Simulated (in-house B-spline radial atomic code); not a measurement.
# Cf¹⁰⁺: binding energies from hole states

How tightly is each shell of Cf¹⁰⁺ bound, and how much do the other electrons relax when one leaves?

Program: in-house B-spline radial atomic code version 1. Level of theory: Dirac-Hartree-Fock, average of configuration, Fermi nucleus, basis-set limit. These are calculated values, not measurements, unless marked.

### 1 Starting point

```
element       : californium (Z = 98)
charge        : +10
electrons     : 88
configuration : [Xe] 4f14 5d10 5f6 6s2 6p2
Hamiltonian   : Dirac-Coulomb
nucleus       : Fermi, rms radius 5.843 fm
```

The outer shells:

[Xe] 4f14 5d10 5f6 6s2 6p2
```
[Xe] core
4f [↑↓][↑↓][↑↓][↑↓][↑↓][↑↓][↑↓]
5d [↑↓][↑↓][↑↓][↑↓][↑↓]
5f [↑ ][↑ ][↑ ][↑ ][↑ ][↑ ][  ]
6s [↑↓]
6p [↑ ][↑ ][  ]
```

The boxes draw the filling by Hund's rule, which heavy ions in jj coupling don't follow; these runs average over all states of the configuration.

Input settings:

```ini
Z = 98
electrons = 88.0
configuration = [Xe] 4f14 5d10 5f6 6s2 6p2
hamiltonian = dirac
method = hf
spin_polarised = False
nucleus = fermi
rms_radius = 5.843482606682491
mass_number = 251
atomic_mass = 251.079587171
speed_of_light = 137.035999084
```

This reference run was done before. Its total energy is -33033.338637 hartree, and its levels are (the highest eight at most):

```tsv
orbital	occupation	energy (eV)	<r> (bohr)
5p3/2	4	-431.13	0.6855
5d3/2	4	-309.49	0.7448
5d5/2	6	-296.13	0.7698
6s1/2	2	-205.78	1.201
6p1/2	0.666667	-179.71	1.281
5f5/2	2.57143	-163.57	0.9504
5f7/2	3.42857	-161.55	0.9652
6p3/2	1.33333	-159.40	1.425
```

### 2 The 1s hole

The settings differ from step 1 so:

```diff
@@ -1,4 +1,4 @@
 Z = 98
-electrons = 88.0
-configuration = [Xe] 4f14 5d10 5f6 6s2 6p2
+electrons = 87.0
+configuration = 1s1 2s2 2p6 3s2 3p6 3d10 4s2 4p6 4d10 4f14 5s2 5p6 5d10 5f6 6s2 6p2
 hamiltonian = dirac
```

Results of the run (chosen fields of its result record, rounded):

```text
{
  "status": "converged",
  "scf [iteration, energy, orbital gradient]": [
    [1, -27990.0664485, 1.8],
    [2, -28022.5274993, 0.882],
    [3, -28033.5141957, 0.218],
    [4, -28034.2047611, 0.0787],
    [5, -28034.2531527, 0.0274],
    [6, -28034.2630912, 0.00595],
    [7, -28034.2633078, 0.000333],
    [8, -28034.2633088, 5.36e-05],
    [9, -28034.2633088, 2.66e-06],
    [10, -28034.2633088, 7.09e-08]
  ],
  "energy [hartree]": {"total": -28034.2633088, "kinetic": 34803.1438627, "nuclear": -73561.4206951, "coulomb": 11158.1849297, "exact_exchange": -434.171406157},
  "breit [hartree]": {"gaunt": 28.61664, "retardation": -3.781722, "frequency_dependence": -0.7550776},
  "qed [hartree]": {"self_energy": 28.55902, "uehling": -7.632, "wichmann_kroll": 0.4343571},
  "recoil [hartree]": 0.03632805,
  "total_with_corrections [hartree]": -27988.7857645,
  "orbitals [hartree, bohr; first row names the columns]": [
    ["name", "occ", "eps", "<r>"],
    ["1s1/2", 1.0, -5073.1646, 0.012379],
    ["2s1/2", 2.0, -989.02038, 0.050702],
    ["2p1/2", 2.0, -961.92883, 0.0405],
    ["2p3/2", 4.0, -760.84178, 0.05157],
    ["3s1/2", 2.0, -264.30735, 0.13216],
    ["3p1/2", 2.0, -250.33791, 0.12329],
    ["3p3/2", 4.0, -202.70708, 0.143],
    ["3d3/2", 4.0, -179.09176, 0.12282],
    ["3d5/2", 6.0, -169.78533, 0.12859],
    ["4s1/2", 2.0, -77.012159, 0.28505],
    ["4p1/2", 2.0, -70.242083, 0.28152],
    ["4p3/2", 4.0, -57.211607, 0.31814],
    ["4d3/2", 4.0, -45.982728, 0.312],
    ["4d5/2", 6.0, -43.604406, 0.32283],
    ["4f5/2", 6.0, -28.689038, 0.30652],
    ["4f7/2", 8.0, -28.041156, 0.3117],
    ["5s1/2", 2.0, -23.457706, 0.58241],
    ["5p1/2", 2.0, -20.522884, 0.59916],
    ["5p3/2", 4.0, -17.158585, 0.67202],
    ["5d3/2", 4.0, -12.571199, 0.72619],
    ["5d5/2", 6.0, -12.040585, 0.75071],
    ["5f5/2", 2.5714, -6.9688308, 0.9093],
    ["5f7/2", 3.4286, -6.8836667, 0.92329],
    ["6s1/2", 2.0, -8.4138043, 1.1687],
    ["6p1/2", 0.66667, -7.4350144, 1.2381],
    ["6p3/2", 1.3333, -6.6126906, 1.3754]
  ],
  "sum_r [bohr^k]": {"-1": 750.7791, "1": 35.63086, "2": 26.47187},
  "energy_minus_base [hartree]": 4999.07533,
  "energy_minus_base_with_corrections [hartree]": 4965.205
}
```

It took 0.98 s on 1 thread, shared host.

energy_minus_base is the energy less that of the reference run.

### 3 The 2s hole

The settings differ from step 2 so:

```diff
@@ -2,3 +2,3 @@
 electrons = 87.0
-configuration = 1s1 2s2 2p6 3s2 3p6 3d10 4s2 4p6 4d10 4f14 5s2 5p6 5d10 5f6 6s2 6p2
+configuration = 1s2 2s1 2p6 3s2 3p6 3d10 4s2 4p6 4d10 4f14 5s2 5p6 5d10 5f6 6s2 6p2
 hamiltonian = dirac
```

From the record:

```text
{
  "status": "converged",
  "scf [iteration, energy, orbital gradient]": [
    [1, -32021.8425521, 1.79],
    [2, -32054.5135703, 0.875],
    [3, -32065.1053954, 0.219],
    [4, -32065.7849476, 0.0791],
    [5, -32065.8343123, 0.0274],
    [6, -32065.8439004, 0.00685],
    [7, -32065.8442856, 0.000378],
    [8, -32065.8442864, 5.87e-05],
    [9, -32065.8442864, 2.23e-06],
    [10, -32065.8442864, 2.46e-07]
  ],
  "energy [hartree]": {"total": -32065.8442864, "kinetic": 40327.9352394, "nuclear": -83239.6851965, "coulomb": 11330.899454, "exact_exchange": -484.993783391},
  "breit [hartree]": {"gaunt": 49.96359, "retardation": -5.25132, "frequency_dependence": -1.417631},
  "qed [hartree]": {"self_energy": 42.07663, "uehling": -11.59904, "wichmann_kroll": 0.6632586},
  "recoil [hartree]": 0.03793226,
  "total_with_corrections [hartree]": -31991.3708597,
  "orbitals [hartree, bohr; first row names the columns]": [
    ["name", "occ", "eps", "<r>"],
    ["1s1/2", 2.0, -5022.1247, 0.0124],
    ["2s1/2", 1.0, -983.05482, 0.051118],
    ["2p1/2", 2.0, -949.75721, 0.04089],
    ["2p3/2", 4.0, -754.16734, 0.051887],
    ["3s1/2", 2.0, -262.73105, 0.13261],
    ["3p1/2", 2.0, -248.35241, 0.124],
    ["3p3/2", 4.0, -201.68184, 0.14352],
    ["3d3/2", 4.0, -178.85943, 0.12309],
    ["3d5/2", 6.0, -169.65938, 0.12879],
    ["4s1/2", 2.0, -76.624299, 0.28596],
    ["4p1/2", 2.0, -69.752179, 0.28279],
    ["4p3/2", 4.0, -56.966267, 0.31906],
    ["4d3/2", 4.0, -45.938102, 0.31237],
    ["4d5/2", 6.0, -43.588082, 0.32309],
    ["4f5/2", 6.0, -28.777154, 0.30617],
    ["4f7/2", 8.0, -28.127121, 0.31134],
    ["5s1/2", 2.0, -23.359812, 0.5841],
    ["5p1/2", 2.0, -20.404257, 0.60157],
    ["5p3/2", 4.0, -17.101765, 0.67366],
    ["5d3/2", 4.0, -12.566368, 0.72669],
    ["5d5/2", 6.0, -12.041529, 0.75095],
    ["5f5/2", 2.5714, -6.9863232, 0.90748],
    ["5f7/2", 3.4286, -6.9003925, 0.92146],
    ["6s1/2", 2.0, -8.3879991, 1.1719],
    ["6p1/2", 0.66667, -7.4051122, 1.2427],
    ["6p3/2", 1.3333, -6.5982353, 1.3784]
  ],
  "sum_r [bohr^k]": {"-1": 849.6141, "1": 35.62851, "2": 26.51467},
  "energy_minus_base [hartree]": 967.494351,
  "energy_minus_base_with_corrections [hartree]": 962.619906
}
```

It took 0.98 s on 1 thread, shared host.

### 4 The 2p1/2 hole

In configurations, a minus sign after the shell means j = l − 1/2 and a plus sign j = l + 1/2; the count of electrons follows.

The settings differ from step 3 so:

```diff
@@ -2,3 +2,3 @@
 electrons = 87.0
-configuration = 1s2 2s1 2p6 3s2 3p6 3d10 4s2 4p6 4d10 4f14 5s2 5p6 5d10 5f6 6s2 6p2
+configuration = 1s2 2s2 2p-1 2p+4 3s2 3p6 3d10 4s2 4p6 4d10 4f14 5s2 5p6 5d10 5f6 6s2 6p2
 hamiltonian = dirac
```

From the record:

```text
{
  "status": "converged",
  "scf [iteration, energy, orbital gradient]": [
    [1, -32055.3949446, 2.29],
    [2, -32087.8747475, 0.877],
    [3, -32098.5668561, 0.219],
    [4, -32099.2491012, 0.079],
    [5, -32099.2981944, 0.0274],
    [6, -32099.307883, 0.00661],
    [7, -32099.3082136, 0.000363],
    [8, -32099.3082145, 6.13e-05],
    [9, -32099.3082145, 3.31e-06],
    [10, -32099.3082145, 2.93e-07]
  ],
  "energy [hartree]": {"total": -32099.3082145, "kinetic": 40381.8323284, "nuclear": -83297.1245703, "coulomb": 11302.1302135, "exact_exchange": -486.146186133},
  "breit [hartree]": {"gaunt": 47.88337, "retardation": -5.056533, "frequency_dependence": -1.39428},
  "qed [hartree]": {"self_energy": 44.52815, "uehling": -12.27027, "wichmann_kroll": 0.6970293},
  "recoil [hartree]": 0.04176728,
  "total_with_corrections [hartree]": -32024.8789806,
  "orbitals [hartree, bohr; first row names the columns]": [
    ["name", "occ", "eps", "<r>"],
    ["1s1/2", 2.0, -5028.1854, 0.01239],
    ["2s1/2", 2.0, -982.99036, 0.050945],
    ["2p1/2", 1.0, -953.98488, 0.041017],
    ["2p3/2", 4.0, -756.78901, 0.051798],
    ["3s1/2", 2.0, -263.26782, 0.13253],
    ["3p1/2", 2.0, -248.27111, 0.12387],
    ["3p3/2", 4.0, -202.00082, 0.14337],
    ["3d3/2", 4.0, -178.7991, 0.12309],
    ["3d5/2", 6.0, -169.81374, 0.12866],
    ["4s1/2", 2.0, -76.749662, 0.28569],
    ["4p1/2", 2.0, -69.738191, 0.28277],
    ["4p3/2", 4.0, -57.041919, 0.31878],
    ["4d3/2", 4.0, -45.92083, 0.31239],
    ["4d5/2", 6.0, -43.622336, 0.32289],
    ["4f5/2", 6.0, -28.755183, 0.30625],
    ["4f7/2", 8.0, -28.107228, 0.31142],
    ["5s1/2", 2.0, -23.391077, 0.58358],
    ["5p1/2", 2.0, -20.399533, 0.60161],
    ["5p3/2", 4.0, -17.119573, 0.67316],
    ["5d3/2", 4.0, -12.561272, 0.72683],
    ["5d5/2", 6.0, -12.047905, 0.75058],
    ["5f5/2", 2.5714, -6.9819888, 0.90794],
    ["5f7/2", 3.4286, -6.8963259, 0.92187],
    ["6s1/2", 2.0, -8.3961226, 1.1709],
    ["6p1/2", 0.66667, -7.4044129, 1.2427],
    ["6p3/2", 1.3333, -6.6025511, 1.3775]
  ],
  "sum_r [bohr^k]": {"-1": 850.2158, "1": 35.62957, "2": 26.504},
  "energy_minus_base [hartree]": 934.030423,
  "energy_minus_base_with_corrections [hartree]": 929.111786
}
```

Run time: 0.98 s. Hardware: 1 thread, shared host.

### 5 The 2p3/2 hole

Input settings:

```ini
Z = 98
electrons = 87.0
configuration = 1s2 2s2 2p-2 2p+3 3s2 3p6 3d10 4s2 4p6 4d10 4f14 5s2 5p6 5d10 5f6 6s2 6p2
hamiltonian = dirac
method = hf
spin_polarised = False
nucleus = fermi
rms_radius = 5.843482606682491
mass_number = 251
atomic_mass = 251.079587171
speed_of_light = 137.035999084
```

From the record:

```text
{
  "status": "converged",
  "scf [iteration, energy, orbital gradient]": [
    [1, -32248.791477, 1.79],
    [2, -32281.4309986, 0.875],
    [3, -32292.0110235, 0.219],
    [4, -32292.6900407, 0.079],
    [5, -32292.7393923, 0.0274],
    [6, -32292.7489805, 0.00681],
    [7, -32292.7493571, 0.000373],
    [8, -32292.7493579, 6.06e-05],
    [9, -32292.7493579, 2.39e-06],
    [10, -32292.7493579, 2.62e-07]
  ],
  "energy [hartree]": {"total": -32292.7493579, "kinetic": 41152.7145864, "nuclear": -84291.5135154, "coulomb": 11336.583548, "exact_exchange": -490.533976855},
  "breit [hartree]": {"gaunt": 49.89084, "retardation": -5.049162, "frequency_dependence": -1.086732},
  "qed [hartree]": {"self_energy": 44.60598, "uehling": -12.4125, "wichmann_kroll": 0.7066948},
  "recoil [hartree]": 0.0405003,
  "total_with_corrections [hartree]": -32216.0537358,
  "orbitals [hartree, bohr; first row names the columns]": [
    ["name", "occ", "eps", "<r>"],
    ["1s1/2", 2.0, -5020.8972, 0.012396],
    ["2s1/2", 2.0, -981.10691, 0.051],
    ["2p1/2", 2.0, -950.48578, 0.040903],
    ["2p3/2", 3.0, -755.29154, 0.05208],
    ["3s1/2", 2.0, -262.96436, 0.13265],
    ["3p1/2", 2.0, -248.35499, 0.12401],
    ["3p3/2", 4.0, -201.55368, 0.14343],
    ["3d3/2", 4.0, -178.9106, 0.12306],
    ["3d5/2", 6.0, -169.53899, 0.12886],
    ["4s1/2", 2.0, -76.67753, 0.28588],
    ["4p1/2", 2.0, -69.753458, 0.2828],
    ["4p3/2", 4.0, -56.938225, 0.31913],
    ["4d3/2", 4.0, -45.953279, 0.31231],
    ["4d5/2", 6.0, -43.564742, 0.32319],
    ["4f5/2", 6.0, -28.781201, 0.30615],
    ["4f7/2", 8.0, -28.129407, 0.31134],
    ["5s1/2", 2.0, -23.373505, 0.5839],
    ["5p1/2", 2.0, -20.404802, 0.60157],
    ["5p3/2", 4.0, -17.094845, 0.67385],
    ["5d3/2", 4.0, -12.56989, 0.72655],
    ["5d5/2", 6.0, -12.036614, 0.75117],
    ["5f5/2", 2.5714, -6.9869061, 0.9074],
    ["5f7/2", 3.4286, -6.9007521, 0.92143],
    ["6s1/2", 2.0, -8.3917168, 1.1715],
    ["6p1/2", 0.66667, -7.4050665, 1.2427],
    ["6p3/2", 1.3333, -6.5964226, 1.3787]
  ],
  "sum_r [bohr^k]": {"-1": 860.3646, "1": 35.62887, "2": 26.51538},
  "energy_minus_base [hartree]": 740.589279,
  "energy_minus_base_with_corrections [hartree]": 737.93703
}
```

Run time: 1 s. Hardware: 1 thread, shared host.

Radial density 4πr²n(r) and radial functions P(r) = rR(r):

```tsv
r (bohr)	4πr²n	2p3/2	5f7/2	6p3/2
0.00140	48.42	0.0493	0.0000	0.0037
0.00215	76.45	0.1059	0.0000	0.0078
0.00331	111.5	0.2242	0.0000	0.0166
0.00508	144.1	0.4584	0.0000	0.0337
0.00779	157.6	0.8949	0.0001	0.0650
0.0120	143.6	1.6420	0.0004	0.1164
0.0184	132.0	2.6972	0.0020	0.1809
0.0282	160.1	3.7843	0.0084	0.2195
0.0433	172.6	4.1874	0.0328	0.1444
0.0664	148.2	3.2377	0.1085	-0.0995
0.102	189.2	1.4661	0.2868	-0.2998
0.157	139.2	0.3028	0.5427	-0.0175
0.240	141.1	0.0205	0.5895	0.4142
0.369	88.91	-0.0022	0.0444	-0.0572
0.566	49.23	0.0001	-0.8422	-0.6068
0.869	29.95	0.0007	-1.1475	0.3042
1.33	8.495	0.0002	-0.6728	1.0570
2.05	0.6914	0.0000	-0.1560	0.4881
3.14	0.004055	0.0000	-0.0096	0.0462
4.83	3.193e-07	0.0000	-0.0001	0.0005
```

On the record's full grid the radial density has clear maxima near r = 0.0078, 0.035, 0.10, 0.24 bohr.

X-ray form factor of the spherical density:

```tsv
sinθ/λ (1/Å)	f (electrons)
0	87.000
0.1	85.100
0.2	79.997
0.3	73.093
0.4	65.823
0.6	53.312
0.8	44.300
1	37.744
1.4	28.414
1.8	21.628
2.5	14.724
4	9.317
6	5.271
```

### 6 The 3s hole

Input settings:

```ini
Z = 98
electrons = 87.0
configuration = 1s2 2s2 2p6 3s1 3p6 3d10 4s2 4p6 4d10 4f14 5s2 5p6 5d10 5f6 6s2 6p2
hamiltonian = dirac
method = hf
spin_polarised = False
nucleus = fermi
rms_radius = 5.843482606682491
mass_number = 251
atomic_mass = 251.079587171
speed_of_light = 137.035999084
```

From the record:

```text
{
  "status": "converged",
  "scf [iteration, energy, orbital gradient]": [
    [1, -32733.316454, 2.14],
    [2, -32766.5974165, 0.856],
    [3, -32776.4027086, 0.219],
    [4, -32777.0584725, 0.0793],
    [5, -32777.1094802, 0.0273],
    [6, -32777.1183959, 0.00962],
    [7, -32777.1190525, 0.000414],
    [8, -32777.1190532, 5.11e-05],
    [9, -32777.1190533, 1.78e-06],
    [10, -32777.1190533, 2.5e-07]
  ],
  "energy [hartree]": {"total": -32777.1190533, "kinetic": 41492.6501843, "nuclear": -85219.4275063, "coulomb": 11450.8519349, "exact_exchange": -501.193666201},
  "breit [hartree]": {"gaunt": 52.4125, "retardation": -5.48226, "frequency_dependence": -1.380388},
  "qed [hartree]": {"self_energy": 44.21023, "uehling": -12.20312, "wichmann_kroll": 0.6958163},
  "recoil [hartree]": 0.03910709,
  "total_with_corrections [hartree]": -32698.8271701,
  "orbitals [hartree, bohr; first row names the columns]": [
    ["name", "occ", "eps", "<r>"],
    ["1s1/2", 2.0, -5009.7851, 0.0124],
    ["2s1/2", 2.0, -975.02055, 0.051154],
    ["2p1/2", 2.0, -942.32434, 0.041039],
    ["2p3/2", 4.0, -748.31091, 0.05207],
    ["3s1/2", 1.0, -261.7105, 0.13352],
    ["3p1/2", 2.0, -245.98529, 0.12465],
    ["3p3/2", 4.0, -199.86635, 0.14429],
    ["3d3/2", 4.0, -177.07125, 0.12395],
    ["3d5/2", 6.0, -168.10502, 0.12963],
    ["4s1/2", 2.0, -76.31419, 0.28656],
    ["4p1/2", 2.0, -69.415738, 0.28382],
    ["4p3/2", 4.0, -56.707802, 0.32011],
    ["4d3/2", 4.0, -45.70136, 0.31365],
    ["4d5/2", 6.0, -43.390448, 0.32428],
    ["4f5/2", 6.0, -28.844712, 0.30651],
    ["4f7/2", 8.0, -28.202127, 0.3116],
    ["5s1/2", 2.0, -23.297525, 0.58534],
    ["5p1/2", 2.0, -20.334865, 0.60324],
    ["5p3/2", 4.0, -17.048224, 0.67542],
    ["5d3/2", 4.0, -12.52502, 0.72887],
    ["5d5/2", 6.0, -12.007995, 0.75294],
    ["5f5/2", 2.5714, -7.0011729, 0.90647],
    ["5f7/2", 3.4286, -6.9159544, 0.92025],
    ["6s1/2", 2.0, -8.3728475, 1.1739],
    ["6p1/2", 0.66667, -7.3882622, 1.2454],
    ["6p3/2", 1.3333, -6.5844145, 1.3812]
  ],
  "sum_r [bohr^k]": {"-1": 869.8285, "1": 35.62202, "2": 26.58273},
  "energy_minus_base [hartree]": 256.219584,
  "energy_minus_base_with_corrections [hartree]": 255.163596
}
```

It took 0.98 s on 1 thread, shared host.

### 7 The 3p1/2 hole

The settings differ from step 6 so:

```diff
@@ -2,3 +2,3 @@
 electrons = 87.0
-configuration = 1s2 2s2 2p6 3s1 3p6 3d10 4s2 4p6 4d10 4f14 5s2 5p6 5d10 5f6 6s2 6p2
+configuration = 1s2 2s2 2p6 3s2 3p-1 3p+4 3d10 4s2 4p6 4d10 4f14 5s2 5p6 5d10 5f6 6s2 6p2
 hamiltonian = dirac
```

From the record:

```text
{
  "status": "converged",
  "scf [iteration, energy, orbital gradient]": [
    [1, -32748.542763, 2.47],
    [2, -32781.7500023, 0.858],
    [3, -32791.6433006, 0.219],
    [4, -32792.3015613, 0.0792],
    [5, -32792.352297, 0.0273],
    [6, -32792.361286, 0.00938],
    [7, -32792.3619167, 0.000409],
    [8, -32792.3619175, 5.16e-05],
    [9, -32792.3619175, 1.77e-06],
    [10, -32792.3619175, 2.62e-07]
  ],
  "energy [hartree]": {"total": -32792.3619175, "kinetic": 41515.661798, "nuclear": -85247.4872892, "coulomb": 11441.2590172, "exact_exchange": -501.795443571},
  "breit [hartree]": {"gaunt": 51.99767, "retardation": -5.447675, "frequency_dependence": -1.391984},
  "qed [hartree]": {"self_energy": 44.76888, "uehling": -12.35872, "wichmann_kroll": 0.7034849},
  "recoil [hartree]": 0.04001722,
  "total_with_corrections [hartree]": -32714.050241,
  "orbitals [hartree, bohr; first row names the columns]": [
    ["name", "occ", "eps", "<r>"],
    ["1s1/2", 2.0, -5010.9679, 0.012398],
    ["2s1/2", 2.0, -975.8144, 0.051106],
    ["2p1/2", 2.0, -942.49064, 0.041071],
    ["2p3/2", 4.0, -748.87073, 0.052058],
    ["3s1/2", 2.0, -261.16108, 0.13315],
    ["3p1/2", 1.0, -246.89183, 0.12502],
    ["3p3/2", 4.0, -200.39192, 0.14417],
    ["3d3/2", 4.0, -176.87266, 0.1239],
    ["3d5/2", 6.0, -168.38522, 0.12955],
    ["4s1/2", 2.0, -76.427772, 0.28659],
    ["4p1/2", 2.0, -69.324852, 0.28365],
    ["4p3/2", 4.0, -56.753855, 0.31997],
    ["4d3/2", 4.0, -45.70598, 0.31358],
    ["4d5/2", 6.0, -43.415053, 0.32414],
    ["4f5/2", 6.0, -28.811706, 0.30666],
    ["4f7/2", 8.0, -28.217027, 0.3114],
    ["5s1/2", 2.0, -23.321136, 0.585],
    ["5p1/2", 2.0, -20.315227, 0.6035],
    ["5p3/2", 4.0, -17.057382, 0.67515],
    ["5d3/2", 4.0, -12.525318, 0.72881],
    ["5d5/2", 6.0, -12.012129, 0.75269],
    ["5f5/2", 2.5714, -6.9958439, 0.90705],
    ["5f7/2", 3.4286, -6.917435, 0.91994],
    ["6s1/2", 2.0, -8.378703, 1.1732],
    ["6p1/2", 0.66667, -7.3838772, 1.246],
    ["6p3/2", 1.3333, -6.5864644, 1.3808]
  ],
  "sum_r [bohr^k]": {"-1": 870.1185, "1": 35.62248, "2": 26.57466},
  "energy_minus_base [hartree]": 240.97672,
  "energy_minus_base_with_corrections [hartree]": 239.940525
}
```

Wall time 0.97 s (1 thread, shared host).

(Continued in part 2 of 2.)
